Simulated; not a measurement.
**AlGe (quartet): one geometry, many settings at distance Ge1–Al2 = 3.005 Å**

Aim: run AlGe (quartet) at one geometry under a spread of methods and options, and see what each costs and gives.

Program: an electronic-structure code, Gaussian basis. Level of theory: the settings change from run to run. These are calculated values, not measurements.

15 further runs of the same task are left out: 13 that didn't finish, 2 set aside as unsound or not needed.

### Step 1. The geometry

The geometry derives from a PBE0/def2-TZVP stationary point (not a proven minimum). One bond is set to the value named and the two fragments are kept rigid. No spin-orbit coupling is included. The filled d shell of Ge may be among the frozen orbitals whatever the setting's name suggests; the logs give the count.

2 atoms, charge 0, spin multiplicity 4.

Atoms are counted from 1 here; the program's logs count them from 0.

No contacts short enough for the rule that draws bonds.

### Step 2. BCCD on ROHF/6-31G*

The input, in.yaml:

```yaml
crystal:
  periodic: [false, false, false]
  atoms:
    - {symbol: Ge, position_ang: [0.000000, 0.000000, 0.000000]}
    - {symbol: Al, position_ang: [0.000000, 0.000000, 3.005000]}
basis:
  gaussian: {orbitals: "6-31G*"}
magnetization: {spin_polarized: false, initial_magnetization: 3}
hamiltonian: {pseudopotentials: {relativity: none}}
correlation: {method: bccd, electrons: valence}
accuracy: high
```

Launch:

```bash
dft run in.yaml --threads 1 --pin off --events-out ev --progress --plain --max-ram 2393MiB
```

Standard output, cut to the lines that bear on the results:

```text
Functional definition: HF
  name "HF"
  cite "Fock, Z. Phys. 61, 126 (1930) doi:10.1007/BF01340294"
  parent pbe
[...]
846 factors; integrals over basis functions are off by at most 4.3e-9 eV
[...]
mean field -63047.00512838 eV, -2316.9347036731 hartree, gradient 2.3e-8 eV, S^2 3.750000; 5 other end points of the search recorded, 0 dependent functions left out
[...]
determinant -63047.00512838 eV, -2316.9347036731 hartree, with singles and doubles -63054.49162613 eV, -2317.2098273907 hartree
determinant -63045.59933980 eV, -2316.8830418956 hartree, with singles and doubles -63052.92941427 eV, -2317.1524171638 hartree
determinant -63045.47305564 eV, -2316.8784010384 hartree, with singles and doubles -63052.81739928 eV, -2317.1483006888 hartree
determinant -63044.14579438 eV, -2316.8296250868 hartree, with singles and doubles -63051.54047430 eV, -2317.1013745616 hartree
14 core orbitals not correlated: weight in the atoms' cores, before any rotation towards them, 1.000 or more for the frozen orbitals, at most 0.000 for the correlated occupied ones
reference -63047.00512838 eV, -2316.9347036731 hartree; 10, 7 occupied and 30, 33 virtual orbitals, 846 factors
second order -7.13545536 eV of doubles, -0.04904410 eV of singles
cycle   1  -7.46482792 eV  change    2.2e-2 eV  update   1.8e-2
[...]
cycle  24  -7.45474965 eV  change   9.2e-10 eV  update   1.4e-9
Total energy: -63054.45987803 eV, -2317.2086606697 hartree
```

Wall time 9.5 s (1 thread of Arm Neoverse V1, shared host).

From the report: correlation -7.4547 eV; largest double amplitude 0.07.

### Step 3. CISD/cc-pVDZ

The input, in.yaml:

```yaml
crystal:
  periodic: [false, false, false]
  atoms:
    - {symbol: Ge, position_ang: [0.000000, 0.000000, 0.000000]}
    - {symbol: Al, position_ang: [0.000000, 0.000000, 3.005000]}
basis:
  gaussian: {orbitals: cc-pVDZ}
magnetization: {spin_polarized: false, initial_magnetization: 3}
correlation: {active_space: {ras: {orbitals: [2, 3, 21], electrons: 7, max_holes: 2, max_particles: 2}, fixed_orbitals: true}}
accuracy: high
```

Launched as before.

Standard output:

```text
Functional definition: HF
  name "HF"
  cite "Fock, Z. Phys. 61, 126 (1930) doi:10.1007/BF01340294"
  parent pbe
  exchange = exact_x
  correlation = 0
837 factors; integrals over basis functions are off by at most 4.4e-9 eV
mean field evaluation 1: about -63053.9128 eV, gradient 4.4e0 eV
mean field evaluation 2: about -63053.9428 eV, gradient 4.5e0 eV
mean field evaluation 4: about -63054.3216 eV, gradient 1.5e0 eV
mean field evaluation 8: about -63054.3632 eV, gradient 1.3e-1 eV
mean field evaluation 16: about -63054.3641 eV, gradient 2.2e-8 eV
mean field -63054.36406800 eV, -2317.2051397161 hartree, gradient 2.8e-8 eV, S^2 3.750000; 2 other end points of the search recorded, 0 dependent functions left out
reference -63054.36406800 eV, -2317.2051397161 hartree; 24, 21 occupied and 21, 24 virtual orbitals, 837 factors
state -63057.48514134 eV, -2317.3198370457 hartree
Total energy: -63057.48514134 eV, -2317.3198370457 hartree
```

Run time: 2.3 s. Hardware: 1 thread of Arm Neoverse V1, shared host.

From the report: 6,478 determinants.

### Step 4. CCSD(T) on UHF/pcseg-2

The input, in.yaml:

```yaml
crystal:
  periodic: [false, false, false]
  atoms:
    - {symbol: Ge, position_ang: [0.000000, 0.000000, 0.000000]}
    - {symbol: Al, position_ang: [0.000000, 0.000000, 3.005000]}
basis:
  gaussian: {orbitals: pcseg-2}
magnetization: {spin_polarized: true, initial_magnetization: 3}
correlation: {method: ccsd_t, electrons: outside_noble_gas}
scf: {lower_state_search: off}
output: {forces: true}
```

Launched as before.

Standard output, cut to the lines that bear on the results:

```text
Functional definition: HF
  name "HF"
  cite "Fock, Z. Phys. 61, 126 (1930) doi:10.1007/BF01340294"
  parent pbe
[...]
517 factors; integrals over basis functions are off by at most 1.9e-3 eV
[...]
mean field -63055.52188295 eV, -2317.2476886307 hartree, gradient 3.0e-6 eV, S^2 3.774243; 0 other end points of the search recorded, 0 dependent functions left out
19 core orbitals not correlated: weight in the atoms' cores, before any rotation towards them, 1.000 or more for the frozen orbitals, at most 0.000 for the correlated occupied ones
reference -63055.52188295 eV, -2317.2476886307 hartree; 5, 2 occupied and 53, 56 virtual orbitals, 517 factors
second order -2.76554064 eV of doubles, -0.00000000 eV of singles
cycle   1  -3.22813945 eV  change   -4.6e-1 eV  update   8.0e-2
[...]
cycle  16  -3.47858433 eV  change   -1.8e-7 eV  update   2.3e-7
perturbative correction -0.17232127 eV, -0.0063326899 hartree
[...]
Total energy: -63059.17278856 eV, -2317.3818569369 hartree
Atom 0 at     0.000000     0.000000     0.000000 Å, force    -0.000000    -0.000000     1.466123 eV/Å
Atom 1 at     0.000000     0.000000     3.005000 Å, force     0.000000     0.000000    -1.466123 eV/Å
Dipole moment:    -0.000000    -0.000000     0.648965 e Å
Checks for a lower state left out: starts, cluster_reference, orbital_swaps, neighbouring_geometries, increment
```

Wall time 7.5 s (1 thread of Arm Neoverse V1, shared host); peak memory 0.27 GiB.

From the report: ⟨S²⟩ of the determinant 3.774 (pure quartet: 3.75); correlation -3.6509 eV; T1 0.039; largest double amplitude 0.06.

### Step 5. CCSD on ROHF/cc-pVDZ

The input, in.yaml:

```yaml
crystal:
  periodic: [false, false, false]
  atoms:
    - {symbol: Ge, position_ang: [0.000000, 0.000000, 0.000000]}
    - {symbol: Al, position_ang: [0.000000, 0.000000, 3.005000]}
basis:
  gaussian: {orbitals: cc-pVDZ}
magnetization: {spin_polarized: false, initial_magnetization: 3}
correlation: {method: ccsd, electrons: valence}
accuracy: high
```

The command is unchanged.

Standard output, cut to the lines that bear on the results:

```text
Functional definition: HF
  name "HF"
  cite "Fock, Z. Phys. 61, 126 (1930) doi:10.1007/BF01340294"
  parent pbe
[...]
837 factors; integrals over basis functions are off by at most 4.4e-9 eV
[...]
mean field -63054.36406800 eV, -2317.2051397161 hartree, gradient 2.8e-8 eV, S^2 3.750000; 5 other end points of the search recorded, 0 dependent functions left out
[...]
determinant -63054.36406800 eV, -2317.2051397161 hartree, with singles and doubles -63058.07659591 eV, -2317.3415726001 hartree
determinant -63052.92609403 eV, -2317.1522951473 hartree, with singles and doubles -63056.53995785 eV, -2317.2851021932 hartree
determinant -63052.80032405 eV, -2317.1476731857 hartree, with singles and doubles -63056.41928640 eV, -2317.2806675989 hartree
determinant -63051.43486896 eV, -2317.0974936366 hartree, with singles and doubles -63055.07011529 eV, -2317.2310864753 hartree
14 core orbitals not correlated: weight in the atoms' cores, before any rotation towards them, 1.000 or more for the frozen orbitals, at most 0.000 for the correlated occupied ones
reference -63054.36406800 eV, -2317.2051397161 hartree; 10, 7 occupied and 21, 24 virtual orbitals, 837 factors
second order -2.89906022 eV of doubles, -0.04222633 eV of singles
cycle   1  -3.71143888 eV  change    1.1e-3 eV  update   2.1e-3
[...]
cycle  21  -3.71239414 eV  change   2.8e-11 eV  update   1.0e-9
Total energy: -63058.07646214 eV, -2317.3415676844 hartree
```

Run time: 5.5 s. Hardware: 1 thread of Arm Neoverse V1, shared host.

From the report: correlation -3.7124 eV; T1 0.029; largest double amplitude 0.07.

### Step 6. BCCD on UHF/6-31G

The input, in.yaml:

```yaml
crystal:
  periodic: [false, false, false]
  atoms:
    - {symbol: Ge, position_ang: [0.000000, 0.000000, 0.000000]}
    - {symbol: Al, position_ang: [0.000000, 0.000000, 3.005000]}
basis:
  gaussian: {orbitals: 6-31G}
magnetization: {spin_polarized: true, initial_magnetization: 3}
correlation: {method: bccd, electrons: outside_noble_gas}
scf: {omitted_lower_state_checks: [cluster_reference]}
```

Launched as before.

Standard output, cut to the lines that bear on the results:

```text
Functional definition: HF
  name "HF"
  cite "Fock, Z. Phys. 61, 126 (1930) doi:10.1007/BF01340294"
  parent pbe
[...]
388 factors; integrals over basis functions are off by at most 4.9e-4 eV
[...]
mean field -63045.65489608 eV, -2316.8850835513 hartree, gradient 2.6e-6 eV, S^2 3.776911; 2 other end points of the search recorded, 0 dependent functions left out
19 core orbitals not correlated: weight in the atoms' cores, before any rotation towards them, 1.000 or more for the frozen orbitals, at most 0.000 for the correlated occupied ones
reference -63045.65489608 eV, -2316.8850835513 hartree; 5, 2 occupied and 18, 21 virtual orbitals, 388 factors
second order -1.21396386 eV of doubles, -0.00000000 eV of singles
cycle   1  -1.58661413 eV  change   -3.7e-1 eV  update   8.9e-2
[...]
cycle  13  -1.84159614 eV  change   -4.2e-6 eV  update   5.3e-6
Total energy: -63047.49649222 eV, -2316.9527609610 hartree
Checks for a lower state left out: cluster_reference
```

It took 0.9 s on 1 thread of Arm Neoverse V1, shared host.

From the report: ⟨S²⟩ of the determinant 3.777 (pure quartet: 3.75); correlation -1.8416 eV; largest double amplitude 0.07.

### Step 7. CCSD(T) on UHF/6-31G

in.yaml, as its differences from that of step 6:

```diff
@@ -8,3 +8,3 @@
 magnetization: {spin_polarized: true, initial_magnetization: 3}
-correlation: {method: bccd, electrons: outside_noble_gas}
-scf: {omitted_lower_state_checks: [cluster_reference]}
+correlation: {method: ccsd_t, electrons: valence}
+output: {forces: true}
```

Same command.

Standard output, cut to the lines that bear on the results:

```text
Functional definition: HF
  name "HF"
  cite "Fock, Z. Phys. 61, 126 (1930) doi:10.1007/BF01340294"
  parent pbe
[...]
388 factors; integrals over basis functions are off by at most 4.9e-4 eV
[...]
mean field -63045.65489608 eV, -2316.8850835513 hartree, gradient 2.6e-6 eV, S^2 3.776911; 3 other end points of the search recorded, 0 dependent functions left out
determinant -63045.65489608 eV, -2316.8850835513 hartree, with singles and doubles -63051.40493293 eV, -2317.0963935079 hartree
determinant -63044.34251874 eV, -2316.8368545737 hartree, with singles and doubles -63049.80541146 eV, -2317.0376121779 hartree
14 core orbitals not correlated: weight in the atoms' cores, before any rotation towards them, 1.000 or more for the frozen orbitals, at most 0.000 for the correlated occupied ones
reference -63045.65489608 eV, -2316.8850835513 hartree; 10, 7 occupied and 18, 21 virtual orbitals, 388 factors
second order -5.45501115 eV of doubles, -0.00000000 eV of singles
cycle   1  -5.74434166 eV  change    5.7e-3 eV  update   2.1e-3
[...]
cycle  12  -5.74478636 eV  change    3.6e-7 eV  update   3.9e-7
perturbative correction -0.09694077 eV, -0.0035625076 hartree
[...]
Total energy: -63051.49662321 eV, -2317.0997630637 hartree
Atom 0 at     0.000000     0.000000     0.000000 Å, force     0.000000     0.000000     1.078437 eV/Å
Atom 1 at     0.000000     0.000000     3.005000 Å, force    -0.000000    -0.000000    -1.078437 eV/Å
Dipole moment:    -0.000000     0.000000     0.594813 e Å
```

Run time: 3.9 s. Hardware: 1 thread of Arm Neoverse V1, shared host.

From the report: ⟨S²⟩ of the determinant 3.777 (pure quartet: 3.75); correlation -5.8417 eV; T1 0.036; largest double amplitude 0.08.

### Step 8. BCCD(T)/def2-SVP

The input, in.yaml:

```yaml
crystal:
  periodic: [false, false, false]
  atoms:
    - {symbol: Ge, position_ang: [0.000000, 0.000000, 0.000000]}
    - {symbol: Al, position_ang: [0.000000, 0.000000, 3.005000]}
basis:
  gaussian: {orbitals: def2-SVP, point_charges: [{charge: -0.50, position_ang: [3.193, 0.092, 0.450]}]}
magnetization: {spin_polarized: true, initial_magnetization: 3}
hamiltonian: {xc: {name: PBE0}}
correlation: {method: bccd_t, electrons: valence}
scf: {lower_state_search: off}
output: {forces: true}
```

Launched as before.

Standard output, cut to the lines that bear on the results:

```text
Functional definition: PBE0
  name "PBE0"
  cite "Adamo & Barone, J. Chem. Phys. 110, 6158 (1999) doi:10.1063/1.478522"
  cite "Perdew, Burke & Ernzerhof, Phys. Rev. Lett. 77, 3865 (1996) doi:10.1103/PhysRevLett.77.3865"
  parent pbe
[...]
471 factors; integrals over basis functions are off by at most 8.1e-4 eV
[...]
mean field -63093.16118623 eV, -2318.6309075133 hartree, gradient 4.1e-6 eV, S^2 3.753914; 0 other end points of the search recorded, 0 dependent functions left out
14 core orbitals not correlated: weight in the atoms' cores, before any rotation towards them, 1.000 or more for the frozen orbitals, at most 0.000 for the correlated occupied ones
reference -63045.29195034 eV, -2316.8717455414 hartree; 10, 7 occupied and 26, 29 virtual orbitals, 471 factors
second order -6.43970124 eV of doubles, -0.27543331 eV of singles
cycle   1  -6.44752073 eV  change    2.5e-1 eV  update   1.0e-1
[...]
cycle  19  -6.80956521 eV  change   -3.0e-7 eV  update   3.7e-7
perturbative correction -0.28646971 eV, -0.0105275675 hartree
[...]
Total energy: -63052.38798526 eV, -2317.1325200148 hartree
Atom 0 at     0.000000     0.000000     0.000000 Å, force    -0.032822    -0.000946     1.577103 eV/Å
Atom 1 at     0.000000     0.000000     3.005000 Å, force     0.053709     0.001548    -1.624705 eV/Å
Dipole moment:     0.237310     0.006838     0.324443 e Å
Checks for a lower state left out: starts, cluster_reference, orbital_swaps, neighbouring_geometries, increment
```

It took 10 s on 1 thread of Arm Neoverse V1, shared host.

From the report: ⟨S²⟩ of the determinant 3.754 (pure quartet: 3.75); correlation -7.0960 eV; largest double amplitude 0.08.

### Step 9. CISD/def2-SVPD

The input, in.yaml:

```yaml
crystal:
  periodic: [false, false, false]
  atoms:
    - {symbol: Ge, position_ang: [0.000000, 0.000000, 0.000000]}
    - {symbol: Al, position_ang: [0.000000, 0.000000, 3.005000]}
basis:
  gaussian: {orbitals: def2-SVPD}
magnetization: {spin_polarized: false, initial_magnetization: 3}
correlation: {active_space: {ras: {orbitals: [2, 3, 38], electrons: 7, max_holes: 2, max_particles: 2}, fixed_orbitals: true}}
scf: {lower_state_search: light}
output: {forces: true}
```

Same command.

Standard output, cut to the lines that bear on the results:

```text
Functional definition: HF
  name "HF"
  cite "Fock, Z. Phys. 61, 126 (1930) doi:10.1007/BF01340294"
  parent pbe
[...]
578 factors; integrals over basis functions are off by at most 6.1e-4 eV
[...]
mean field -63045.80179936 eV, -2316.8904821471 hartree, gradient 2.0e-6 eV, S^2 3.750000; 2 other end points of the search recorded, 0 dependent functions left out
reference -63045.80179936 eV, -2316.8904821471 hartree; 24, 21 occupied and 38, 41 virtual orbitals, 578 factors
state -63048.99001298 eV, -2317.0076468367 hartree
[...]
Total energy: -63048.99001298 eV, -2317.0076468367 hartree
Atom 0 at     0.000000     0.000000     0.000000 Å, force     0.000000     0.000000     1.381996 eV/Å
Atom 1 at     0.000000     0.000000     3.005000 Å, force    -0.000000    -0.000000    -1.381996 eV/Å
Dipole moment:    -0.000000     0.000000     0.600930 e Å
```

Wall time 8 s (1 thread of Arm Neoverse V1, shared host).

From the report: 21,089 determinants.

### Step 10. MRCISD+Q(5,8)/cc-pVDZ

The input, in.yaml:

```yaml
crystal:
  periodic: [false, false, false]
  atoms:
    - {symbol: Ge, position_ang: [0.000000, 0.000000, 0.000000]}
    - {symbol: Al, position_ang: [0.000000, 0.000000, 3.005000]}
basis:
  gaussian: {orbitals: cc-pVDZ}
magnetization: {spin_polarized: false, initial_magnetization: 3}
correlation: {method: fic_mrcisd_q, electrons: outside_noble_gas, active_space: {window: {electrons: 5, orbitals: 8}}}
scf: {lower_state_search: light}
```

Launched as before.

Standard output, cut to the lines that bear on the results:

```text
Functional definition: HF
  name "HF"
  cite "Fock, Z. Phys. 61, 126 (1930) doi:10.1007/BF01340294"
  parent pbe
[...]
511 factors; integrals over basis functions are off by at most 1.0e-3 eV
[...]
mean field -63054.36404940 eV, -2317.2051390324 hartree, gradient 1.5e-6 eV, S^2 3.750000; 2 other end points of the search recorded, 0 dependent functions left out
reference -63054.36404940 eV, -2317.2051390324 hartree; 24, 21 occupied and 21, 24 virtual orbitals, 511 factors
state -63055.48000611 eV, -2317.2461496850 hartree
contracted CI cycle   1: correlation 0.00000000 eV, 0.0000000000 hartree, residual 8.39e0 eV
contracted CI cycle   2: correlation -2.13041864 eV, -0.0782914408 hartree, residual 1.48e0 eV
contracted CI cycle   3: correlation -2.19590419 eV, -0.0806979905 hartree, residual 3.77e-1 eV
contracted CI cycle   4: correlation -2.20054603 eV, -0.0808685749 hartree, residual 1.23e-1 eV
contracted CI cycle   5: correlation -2.20100384 eV, -0.0808853991 hartree, residual 3.70e-2 eV
contracted CI cycle   6: correlation -2.20104950 eV, -0.0808870771 hartree, residual 1.34e-2 eV
contracted CI cycle   7: correlation -2.20105641 eV, -0.0808873312 hartree, residual 5.50e-3 eV
contracted CI cycle   8: correlation -2.20105757 eV, -0.0808873737 hartree, residual 2.21e-3 eV
contracted CI cycle   9: correlation -2.20105772 eV, -0.0808873792 hartree, residual 6.54e-4 eV
state -63055.48000611 eV, -2317.2461496850 hartree; corrected -63057.84937887 eV, -2317.3332225279 hartree
Total energy: -63057.84937887 eV, -2317.3332225279 hartree
```

Run time: 9 s. Hardware: 1 thread of Arm Neoverse V1, shared host.

From the report: 280 determinants; active occupations 1.90, 0.99, 0.99, 0.99, 0.05, 0.05, 0.03, 0.01.

### Step 11. The runs in one table

Where basis and cores are those of an earlier FCI/cc-pVDZ run (-63057.8357 eV), and the state is the same kind, the miss against it is given.

```csv
level,correlated,functions,energy (eV),from FCI (meV),time
BCCD on ROHF/6-31G*,valence,54,-63054.4599,,9.5 s
CISD/cc-pVDZ,outside noble gas,45,-63057.4851,350.5,2.3 s
CCSD(T) on UHF/pcseg-2,outside noble gas,77,-63059.1728,,7.5 s
CCSD on ROHF/cc-pVDZ,valence,45,-63058.0765,,5.5 s
BCCD on UHF/6-31G,outside noble gas,42,-63047.4965,,0.9 s
CCSD(T) on UHF/6-31G,valence,42,-63051.4966,,3.9 s
"BCCD(T)/def2-SVP (beside a point charge, on PBE0 orbitals)",valence,50,-63052.3880,,10 s
CISD/def2-SVPD,outside noble gas,62,-63048.9900,,8 s
"MRCISD+Q(5,8)/cc-pVDZ",outside noble gas,45,-63057.8494,-13.7,9 s
```

### Step 12. Outcome

```
quantity                                                             value
    runs                                                                 9
quickest                                          BCCD on UHF/6-31G, 0.9 s
 slowest  BCCD(T)/def2-SVP (beside a point charge, on PBE0 orbitals), 10 s
```

In words: Total energies in different bases, with other cores or another treatment of relativity can't be set against each other. BCCD(T)/def2-SVP (beside a point charge, on PBE0 orbitals) took 11 times as long as BCCD on UHF/6-31G; the jobs differ in more than the method. Among the correlated runs with a miss given, it spans -14 to +351 meV.
